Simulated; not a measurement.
# VH2Cl2 (doublet): single points with varied inputs

Aim: run VH2Cl2 (doublet) under a spread of inputs, and see what each costs and gives.

Computed with an electronic-structure code, Gaussian basis. Level: the settings change from run to run.

### 1 The molecule

The structure was relaxed beforehand with PBE-D4 in a triple-zeta def2 set.

5 atoms, charge 0, spin multiplicity 2.

Atoms are counted from 1 here; the program's logs count them from 0.

Bond lengths: V1–H2 1.624 Å, V1–H3 1.624 Å, V1–Cl4 2.128 Å, V1–Cl5 2.128 Å. Angles: H2–V1–H3 99.3°, H2–V1–Cl4 104.2°, H2–V1–Cl5 104.2°, H3–V1–Cl4 104.2°, H3–V1–Cl5 104.2°, Cl4–V1–Cl5 135.6°.

### 2 B97/def2-mTZVP

This run has charge +1, multiplicity 1, a point charge of 1.00 e beside it, the search for lower states set to light.

Input file in.yaml:

```yaml
crystal:
  periodic: [false, false, false]
  atoms:
    - {symbol: V, position_ang: [-0.080956, -0.000123, -0.056715]}
    - {symbol: H, position_ang: [0.069862, -0.008837, 1.560141]}
    - {symbol: H, position_ang: [1.490126, 0.011270, -0.467375]}
    - {symbol: Cl, position_ang: [-0.750762, 1.969250, -0.506355]}
    - {symbol: Cl, position_ang: [-0.728269, -1.971550, -0.529706]}
basis:
  gaussian: {orbitals: def2-mTZVP, point_charges: [{charge: 1.00, position_ang: [6.317, -0.685, -0.286]}]}
total_charge: 1
hamiltonian: {xc: {name: B97}}
scf: {lower_state_search: light}
```

Command:

```bash
$ dft run in.yaml --threads 4 --pin off --events-out ev --progress --plain --max-ram 3916MiB
```

The log of the run:

```text
Functional definition: B97
  name "B97"
  cite "Becke, J. Chem. Phys. 107, 8554 (1997) doi:10.1063/1.475007"
  parameter cx = 0.1943
  parameter cx0 = 0.8094
  parameter cx1 = 0.5073
  parameter cx2 = 0.7481
  parameter css0 = 0.1737
  parameter css1 = 2.3487
  parameter css2 = -2.4868
  parameter cos0 = 0.9454
  parameter cos1 = 0.7471
  parameter cos2 = -4.5961
  exchange = spin_sum(e_x_unif_s*poly(b97_u_x, cx0, cx1, cx2)) + cx*exact_x
  correlation = spin_sum(e_c_pw_same_spin*poly(b97_u_same, css0, css1, css2))
      + integral(e_c_pw_opposite_spin*poly(b97_u_opposite, cos0, cos1, cos2))
795 factors; integrals over basis functions are off by at most 2.9e-4 eV
mean field evaluation 1: about -50747.6215 eV, gradient 3.1e1 eV
mean field evaluation 2: about -50733.4951 eV, gradient 8.6e1 eV
mean field evaluation 4: about -50748.6725 eV, gradient 2.3e1 eV
mean field evaluation 8: about -50749.4912 eV, gradient 5.7e-1 eV
mean field evaluation 16: about -50749.5629 eV, gradient 8.2e-4 eV
mean field -50749.56294476 eV, -1865.0120389307 hartree, gradient 7.1e-5 eV, S^2 0.000000; 0 other end points of the search recorded, 0 dependent functions left out
reference -50749.56297309 eV, -1865.0120399719 hartree; 29, 29 occupied and 54, 54 virtual orbitals, 795 factors
Total energy: -50749.56297309 eV, -1865.0120399719 hartree
```

Wall time 1.5 s (4 threads of Intel Xeon Platinum 8488C, shared host).

### 3 revPBE/def2-mTZVP

Changes to in.yaml since step 2:

```diff
@@ -9,5 +9,6 @@
 basis:
-  gaussian: {orbitals: def2-mTZVP, point_charges: [{charge: 1.00, position_ang: [6.317, -0.685, -0.286]}]}
-total_charge: 1
-hamiltonian: {xc: {name: B97}}
-scf: {lower_state_search: light}
+  gaussian: {orbitals: def2-mTZVP}
+magnetization: {spin_polarized: true, initial_magnetization: 1}
+hamiltonian: {xc: {name: revPBE}}
+scf: {omitted_lower_state_checks: [starts]}
+output: {forces: true}
```

Same command.

The log of the run, shortened:

```text
Functional definition: revPBE
  name "revPBE"
  cite "Zhang & Yang, Phys. Rev. Lett. 80, 890 (1998) doi:10.1103/PhysRevLett.80.890"
  cite "Perdew, Burke & Ernzerhof, Phys. Rev. Lett. 77, 3865 (1996) doi:10.1103/PhysRevLett.77.3865"
[...]
904 factors; their error is unknown
[...]
mean field -50760.51681433 eV, -1865.4145862124 hartree, gradient 2.0e-5 eV, S^2 0.764783; 0 other end points of the search recorded, 0 dependent functions left out
[...]
reference -50760.51687291 eV, -1865.4145883654 hartree; 30, 29 occupied and 53, 54 virtual orbitals, 904 factors
Total energy: -50760.51687291 eV, -1865.4145883654 hartree
Atom 0 at    -0.080956    -0.000123    -0.056715 Å, force     0.093134     0.000093     0.065165 eV/Å
Atom 1 at     0.069862    -0.008837     1.560141 Å, force     0.013226    -0.000824     0.151466 eV/Å
Atom 2 at     1.490126     0.011270    -0.467375 Å, force     0.146788     0.001077    -0.039299 eV/Å
Atom 3 at    -0.750762     1.969250    -0.506355 Å, force    -0.128746     0.379324    -0.086425 eV/Å
Atom 4 at    -0.728269    -1.971550    -0.529706 Å, force    -0.124403    -0.379670    -0.090907 eV/Å
Dipole moment:    -0.139420    -0.000213    -0.097665 e Å
Checks for a lower state left out: starts
```

Run time: 1.1 s. Hardware: 4 threads of Intel Xeon Platinum 8488C, shared host.

Largest force 0.410 eV/Å, dipole 0.82 D, ⟨S²⟩ 0.765.

### 4 rPW86-PBE/def2-mTZVPP

This run has density fitting with def2-universal-jkfit, a grid of angular degree 11, D4 dispersion.

Changes to in.yaml since step 3:

```diff
@@ -9,6 +9,5 @@
 basis:
-  gaussian: {orbitals: def2-mTZVP}
+  gaussian: {orbitals: def2-mTZVPP, fitting: {mean_field: def2-universal-jkfit}, final_grid: {core_spheres: 5, valence_spheres: 4, degree: 11}}
 magnetization: {spin_polarized: true, initial_magnetization: 1}
-hamiltonian: {xc: {name: revPBE}}
+hamiltonian: {xc: {name: rPW86-PBE}, dispersion: d4}
 scf: {omitted_lower_state_checks: [starts]}
-output: {forces: true}
```

The command is unchanged.

The log of the run:

```text
Functional definition: rPW86-PBE
  name "rPW86-PBE"
  cite "Murray, Lee & Langreth, J. Chem. Theory Comput. 5, 2754 (2009) doi:10.1021/ct900365q"
  cite "Perdew, Burke & Ernzerhof, Phys. Rev. Lett. 77, 3865 (1996) doi:10.1103/PhysRevLett.77.3865"
  parent pbe
  exchange = rpw86_x
  correlation = pbe_c
these checks for a lower state are left out or cut short: starts
556 factors; integrals over basis functions are off by at most 3.2e-1 eV
mean field evaluation 1: about -50799.7166 eV, gradient 3.8e1 eV
mean field evaluation 2: about -50740.5328 eV, gradient 1.0e2 eV
mean field evaluation 4: about -50794.6345 eV, gradient 5.6e1 eV
mean field evaluation 8: about -50804.7040 eV, gradient 2.6e-1 eV
mean field -50804.70433853 eV, -1867.0384477755 hartree, gradient 1.3e-5 eV, S^2 0.759486; 0 other end points of the search recorded, 0 dependent functions left out
reference -50804.70444680 eV, -1867.0384517545 hartree; 30, 29 occupied and 67, 68 virtual orbitals, 556 factors
Total energy: -50804.82928853 eV, -1867.0430396032 hartree
Checks for a lower state left out: starts
```

Run time: 0.85 s. Hardware: 4 threads of Intel Xeon Platinum 8488C, shared host.

⟨S²⟩ 0.759.

### 5 The runs in one table

```csv
level,charge,multiplicity,geometry,functions,energy (eV),time
B97/def2-mTZVP,1,1,"relaxed, point charge",83,-50749.563,1.5 s
revPBE/def2-mTZVP,0,2,relaxed,83,-50760.517,1.1 s
rPW86-PBE/def2-mTZVPP,0,2,relaxed,97,-50804.829,0.85 s
```

### 6 What came out

```
                                         quantity                          value
                                             runs                              3
                                         quickest  rPW86-PBE/def2-mTZVPP, 0.85 s
                                          slowest          B97/def2-mTZVP, 1.5 s
spread of total energies, same state and geometry                        44.3 eV
```

What this shows: The times lie within a factor of two. The totals spread over 44 eV; they can't be compared across methods or bases. At the PBE-D4/def2-TZVP geometry and in the same state, the sound runs without point charges leave forces up to 0.41 eV/Å (revPBE/def2-mTZVP).
